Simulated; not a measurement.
**BeBr+ (triplet): one geometry, many settings at distance Br1–Be2 = 2.804 Å**

What do other methods and options give for BeBr+ (triplet) at this geometry, and how long do they take?

Computed with an electronic-structure code, Gaussian basis. Level: the settings change from run to run.

39 further runs of the same task are left out: 22 for a known fault of the program, 13 that didn't finish, 4 set aside as unsound or not needed.

## 1. The geometry

The geometry derives from a PBE0/def2-TZVP stationary point (not a proven minimum). One bond is set to the value named and the two fragments are kept rigid. No spin-orbit coupling is included. The filled d shell of Br may be among the frozen orbitals whatever the setting's name suggests; the logs give the count.

2 atoms, charge 1, spin multiplicity 3.

Atoms are counted from 1 here; the program's logs count them from 0.

No contacts short enough for the rule that draws bonds.

## 2. CASCI(12,7)/6-31G

Input file in.yaml:

```yaml
crystal:
  periodic: [false, false, false]
  atoms:
    - {symbol: Br, position_ang: [0.000000, 0.000000, 0.000000]}
    - {symbol: Be, position_ang: [0.000000, 0.000000, 2.804000]}
basis:
  gaussian: {orbitals: 6-31G, fitting: {mean_field: def2-universal-jkfit}}
total_charge: 1
magnetization: {spin_polarized: false, initial_magnetization: 2}
correlation: {active_space: {window: {electrons: 12, orbitals: 7}, fixed_orbitals: true, states: [{multiplicity: 3, weights: [0.5, 1, 0.5, 0.5]}], root: 0}}
```

On the command line:

```bash
$ dft run in.yaml --threads 1 --pin off --events-out ev --progress --plain --max-ram 2393MiB
```

Standard output:

```text
Functional definition: HF
  name "HF"
  cite "Fock, Z. Phys. 61, 126 (1930) doi:10.1007/BF01340294"
  parent pbe
  exchange = exact_x
  correlation = 0
317 factors; integrals over basis functions are off by at most 5.9e-3 eV
mean field evaluation 1: about -70376.9396 eV, gradient 1.3e1 eV
mean field evaluation 2: about -70377.5505 eV, gradient 7.7e0 eV
mean field evaluation 4: about -70377.6815 eV, gradient 4.2e-1 eV
mean field evaluation 8: about -70377.6395 eV, gradient 3.8e0 eV
mean field evaluation 16: about -70376.8111 eV, gradient 6.4e-1 eV
mean field evaluation 32: about -70376.7293 eV, gradient 1.5e-1 eV
mean field -70377.68718343 eV, -2586.3323002812 hartree, gradient 1.6e-6 eV, S^2 2.000000; 9 other end points of the search recorded, 0 dependent functions left out
reference -70377.68718343 eV, -2586.3323002812 hartree; 20, 18 occupied and 18, 20 virtual orbitals, 317 factors
state -70377.68718343 eV, -2586.3323002812 hartree
state -70377.63964876 eV, -2586.3305534146 hartree
state -70376.62839549 eV, -2586.2933905422 hartree
state -70370.97296300 eV, -2586.0855572316 hartree
Total energy: -70377.68718343 eV, -2586.3323002812 hartree
```

Wall time 2.2 s (1 thread of AMD EPYC, shared host).

From the report: 8 determinants; active occupations (of the averaged states) 2.00, 2.00, 2.00, 1.80, 1.60, 1.40, 1.20. With so small a space the active step adds no correlation: the energy is the mean field's.

## 3. MP2 on UHF/cc-pVDZ

Input file in.yaml:

```yaml
crystal:
  periodic: [false, false, false]
  atoms:
    - {symbol: Br, position_ang: [0.000000, 0.000000, 0.000000]}
    - {symbol: Be, position_ang: [0.000000, 0.000000, 2.804000]}
basis:
  gaussian: {orbitals: cc-pVDZ}
total_charge: 1
magnetization: {spin_polarized: true, initial_magnetization: 2}
correlation: {method: mp2, electrons: outside_noble_gas}
```

Same command.

Standard output:

```text
Functional definition: HF
  name "HF"
  cite "Fock, Z. Phys. 61, 126 (1930) doi:10.1007/BF01340294"
  parent pbe
  exchange = exact_x
  correlation = 0
445 factors; integrals over basis functions are off by at most 8.4e-4 eV
mean field evaluation 1: about -70385.9773 eV, gradient 9.6e0 eV
mean field evaluation 2: about -70385.9852 eV, gradient 9.6e0 eV
mean field evaluation 4: about -70386.8140 eV, gradient 1.2e0 eV
mean field evaluation 8: about -70386.8763 eV, gradient 1.7e-1 eV
mean field evaluation 16: about -70386.2068 eV, gradient 7.8e0 eV
mean field evaluation 32: about -70386.8775 eV, gradient 2.2e-6 eV
mean field -70386.87751709 eV, -2586.6700388140 hartree, gradient 2.1e-6 eV, S^2 2.009539; 6 other end points of the search recorded, 0 dependent functions left out
15 core orbitals not correlated: weight in the atoms' cores, before any rotation towards them, 1.000 or more for the frozen orbitals, at most 0.000 for the correlated occupied ones
reference -70386.87751709 eV, -2586.6700388140 hartree; 5, 3 occupied and 21, 23 virtual orbitals, 445 factors
second order -2.69315138 eV of doubles, -0.00000000 eV of singles
Total energy: -70389.57066848 eV, -2586.7690103018 hartree
```

Wall time 3.1 s (1 thread of AMD EPYC, shared host).

From the report: ⟨S²⟩ of the determinant 2.010 (pure triplet: 2.00).

## 4. CASCI(4,7)/cc-pVDZ

Edit in.yaml of step 3 so:

```diff
@@ -8,3 +8,3 @@
 total_charge: 1
-magnetization: {spin_polarized: true, initial_magnetization: 2}
-correlation: {method: mp2, electrons: outside_noble_gas}
+magnetization: {spin_polarized: false, initial_magnetization: 2}
+correlation: {active_space: {window: {electrons: 4, orbitals: 7}, fixed_orbitals: true}}
```

Launched as before.

Standard output:

```text
Functional definition: HF
  name "HF"
  cite "Fock, Z. Phys. 61, 126 (1930) doi:10.1007/BF01340294"
  parent pbe
  exchange = exact_x
  correlation = 0
445 factors; integrals over basis functions are off by at most 8.4e-4 eV
mean field evaluation 1: about -70385.9399 eV, gradient 1.2e1 eV
mean field evaluation 2: about -70385.9468 eV, gradient 1.2e1 eV
mean field evaluation 4: about -70386.7340 eV, gradient 1.0e0 eV
mean field evaluation 8: about -70386.7663 eV, gradient 3.1e-1 eV
mean field evaluation 16: about -70386.7692 eV, gradient 7.6e-7 eV
mean field evaluation 32: about -70385.7630 eV, gradient 3.0e-5 eV
mean field evaluation 64: about -70385.9849 eV, gradient 1.2e0 eV
mean field -70386.76920268 eV, -2586.6660583328 hartree, gradient 7.6e-7 eV, S^2 2.000000; 9 other end points of the search recorded, 0 dependent functions left out
reference -70386.76920268 eV, -2586.6660583328 hartree; 20, 18 occupied and 21, 23 virtual orbitals, 445 factors
state -70386.77678325 eV, -2586.6663369134 hartree
Total energy: -70386.77678325 eV, -2586.6663369134 hartree
```

Wall time 3.5 s (1 thread of AMD EPYC, shared host).

From the report: 108 determinants; active occupations 2.00, 1.00, 1.00, 0.00, 0.00, 0.00, 0.00.

## 5. HF/cc-pVDZ

Edit in.yaml of step 4 so:

```diff
@@ -9,2 +9,3 @@
 magnetization: {spin_polarized: false, initial_magnetization: 2}
-correlation: {active_space: {window: {electrons: 4, orbitals: 7}, fixed_orbitals: true}}
+hamiltonian: {xc: hf}
+output: {orbitals: {seedname: orbitals}}
```

Same command.

Standard output:

```text
Functional definition: HF
  name "HF"
  cite "Fock, Z. Phys. 61, 126 (1930) doi:10.1007/BF01340294"
  parent pbe
  exchange = exact_x
  correlation = 0
445 factors; integrals over basis functions are off by at most 8.4e-4 eV
mean field evaluation 1: about -70385.9399 eV, gradient 1.2e1 eV
mean field evaluation 2: about -70385.9468 eV, gradient 1.2e1 eV
mean field evaluation 4: about -70386.7340 eV, gradient 1.0e0 eV
mean field evaluation 8: about -70386.7663 eV, gradient 3.1e-1 eV
mean field evaluation 16: about -70386.7298 eV, gradient 3.0e0 eV
mean field evaluation 32: about -70385.7809 eV, gradient 4.1e-1 eV
mean field evaluation 64: about -70385.7630 eV, gradient 4.8e-3 eV
mean field -70386.76920268 eV, -2586.6660583328 hartree, gradient 1.8e-5 eV, S^2 2.000000; 1 other end points of the search recorded, 0 dependent functions left out
reference -70386.76920268 eV, -2586.6660583328 hartree; 20, 18 occupied and 21, 23 virtual orbitals, 445 factors
Total energy: -70386.76920268 eV, -2586.6660583328 hartree
```

It took 1.9 s on 1 thread of AMD EPYC, shared host.

## 6. CISD/6-31G

Input file in.yaml:

```yaml
crystal:
  periodic: [false, false, false]
  atoms:
    - {symbol: Br, position_ang: [0.000000, 0.000000, 0.000000]}
    - {symbol: Be, position_ang: [0.000000, 0.000000, 2.804000]}
basis:
  gaussian: {orbitals: 6-31G, point_charges: [{charge: 1.00, position_ang: [4.869, 0.830, -0.829]}]}
total_charge: 1
magnetization: {spin_polarized: false, initial_magnetization: 2}
correlation: {active_space: {ras: {orbitals: [3, 2, 18], electrons: 8, max_holes: 2, max_particles: 2}, fixed_orbitals: true}}
```

Launched as before.

Standard output:

```text
Functional definition: HF
  name "HF"
  cite "Fock, Z. Phys. 61, 126 (1930) doi:10.1007/BF01340294"
  parent pbe
  exchange = exact_x
  correlation = 0
384 factors; integrals over basis functions are off by at most 6.9e-4 eV
mean field evaluation 1: about -70374.5404 eV, gradient 1.4e1 eV
mean field evaluation 2: about -70374.5601 eV, gradient 1.4e1 eV
mean field evaluation 4: about -70375.2525 eV, gradient 8.9e-1 eV
mean field evaluation 8: about -70375.2792 eV, gradient 1.2e-1 eV
mean field evaluation 16: about -70375.1360 eV, gradient 3.8e0 eV
mean field evaluation 32: about -70374.7930 eV, gradient 2.7e0 eV
mean field evaluation 64: about -70375.2776 eV, gradient 5.1e-2 eV
mean field -70375.27959263 eV, -2586.2438229514 hartree, gradient 2.1e-6 eV, S^2 2.000000; 8 other end points of the search recorded, 0 dependent functions left out
reference -70375.27959263 eV, -2586.2438229514 hartree; 20, 18 occupied and 18, 20 virtual orbitals, 384 factors
state -70376.32189659 eV, -2586.2821269153 hartree
Total energy: -70376.32189659 eV, -2586.2821269153 hartree
```

It took 4.5 s on 1 thread of AMD EPYC, shared host.

From the report: 27,583 determinants.

## 7. MRCISD+Q(6,4)/cc-pVDZ

Input file in.yaml:

```yaml
crystal:
  periodic: [false, false, false]
  atoms:
    - {symbol: Br, position_ang: [0.000000, 0.000000, 0.000000]}
    - {symbol: Be, position_ang: [0.000000, 0.000000, 2.804000]}
basis:
  gaussian: {orbitals: cc-pVDZ}
total_charge: 1
magnetization: {spin_polarized: false, initial_magnetization: 2}
correlation: {method: fic_mrcisd_q, electrons: outside_noble_gas, active_space: {window: {electrons: 6, orbitals: 4}}}
```

Same command.

Standard output:

```text
Functional definition: HF
  name "HF"
  cite "Fock, Z. Phys. 61, 126 (1930) doi:10.1007/BF01340294"
  parent pbe
  exchange = exact_x
  correlation = 0
445 factors; integrals over basis functions are off by at most 8.4e-4 eV
mean field evaluation 1: about -70385.9399 eV, gradient 1.2e1 eV
mean field evaluation 2: about -70385.9468 eV, gradient 1.2e1 eV
mean field evaluation 4: about -70386.7340 eV, gradient 1.0e0 eV
mean field evaluation 8: about -70386.7663 eV, gradient 3.1e-1 eV
mean field evaluation 16: about -70386.7692 eV, gradient 7.6e-7 eV
mean field evaluation 32: about -70385.7630 eV, gradient 3.0e-5 eV
mean field evaluation 64: about -70385.9849 eV, gradient 1.2e0 eV
mean field -70386.76920268 eV, -2586.6660583328 hartree, gradient 7.6e-7 eV, S^2 2.000000; 9 other end points of the search recorded, 0 dependent functions left out
reference -70386.76920268 eV, -2586.6660583328 hartree; 20, 18 occupied and 21, 23 virtual orbitals, 445 factors
state -70386.76920268 eV, -2586.6660583328 hartree
contracted CI cycle   1: correlation 0.00000000 eV, 0.0000000000 hartree, residual 1.34e1 eV
contracted CI cycle   2: correlation -3.03074287 eV, -0.1113777463 hartree, residual 1.81e0 eV
contracted CI cycle   3: correlation -3.10474334 eV, -0.1140972134 hartree, residual 4.23e-1 eV
contracted CI cycle   4: correlation -3.10925575 eV, -0.1142630411 hartree, residual 1.05e-1 eV
contracted CI cycle   5: correlation -3.10951969 eV, -0.1142727408 hartree, residual 3.81e-2 eV
contracted CI cycle   6: correlation -3.10955224 eV, -0.1142739371 hartree, residual 1.15e-2 eV
contracted CI cycle   7: correlation -3.10955512 eV, -0.1142740428 hartree, residual 3.52e-3 eV
contracted CI cycle   8: correlation -3.10955538 eV, -0.1142740526 hartree, residual 1.10e-3 eV
contracted CI cycle   9: correlation -3.10955541 eV, -0.1142740537 hartree, residual 3.87e-4 eV
state -70386.76920268 eV, -2586.6660583328 hartree; corrected -70390.06556225 eV, -2586.7871973126 hartree
WARN: 2 active orbitals are nearly empty or full. The corrections depend on them more than the energy does, and are more stable in an active space without them
Total energy: -70390.06556225 eV, -2586.7871973126 hartree
```

It took 7 s on 1 thread of AMD EPYC, shared host.

From the report: 4 determinants; active occupations 2.00, 2.00, 1.00, 1.00. The report marks this result as in doubt.

## 8. The runs in one table

Where basis and cores are those of an earlier UCCSDT(Q)/cc-pVDZ run (-70390.0871 eV), and the state is the same kind, the miss against it is given. † marks a result that the program doubts.

| level | correlated | functions | energy (eV) | from UCCSDT(Q) (meV) | time |
| --- | --- | --- | --- | --- | --- |
| CASCI(12,7)/6-31G (lowest root of an average) |  | 38 | -70377.6872 |  | 2.2 s |
| MP2 on UHF/cc-pVDZ | outside noble gas | 41 | -70389.5707 | 516.5 | 3.1 s |
| CASCI(4,7)/cc-pVDZ |  | 41 | -70386.7768 | 3310.3 | 3.5 s |
| HF/cc-pVDZ |  | 41 | -70386.7692 | 3317.9 | 1.9 s |
| CISD/6-31G (beside a point charge) | outside noble gas | 38 | -70376.3219 |  | 4.5 s |
| MRCISD+Q(6,4)/cc-pVDZ † | outside noble gas | 41 | -70390.0656 | 21.6 | 7 s |

## 9. Outcome

```
quantity                         value
    runs                             6
quickest             HF/cc-pVDZ, 1.9 s
 slowest  MRCISD+Q(6,4)/cc-pVDZ †, 7 s
```

In words: Total energies in different bases, with other cores or another treatment of relativity can't be set against each other. MRCISD+Q(6,4)/cc-pVDZ † took 4 times as long as HF/cc-pVDZ; the jobs differ in more than the method. Among the correlated runs with a miss given, it spans +22 to +516 meV. Hartree-Fock, CASSCF and CASCI lack dynamic correlation by design.
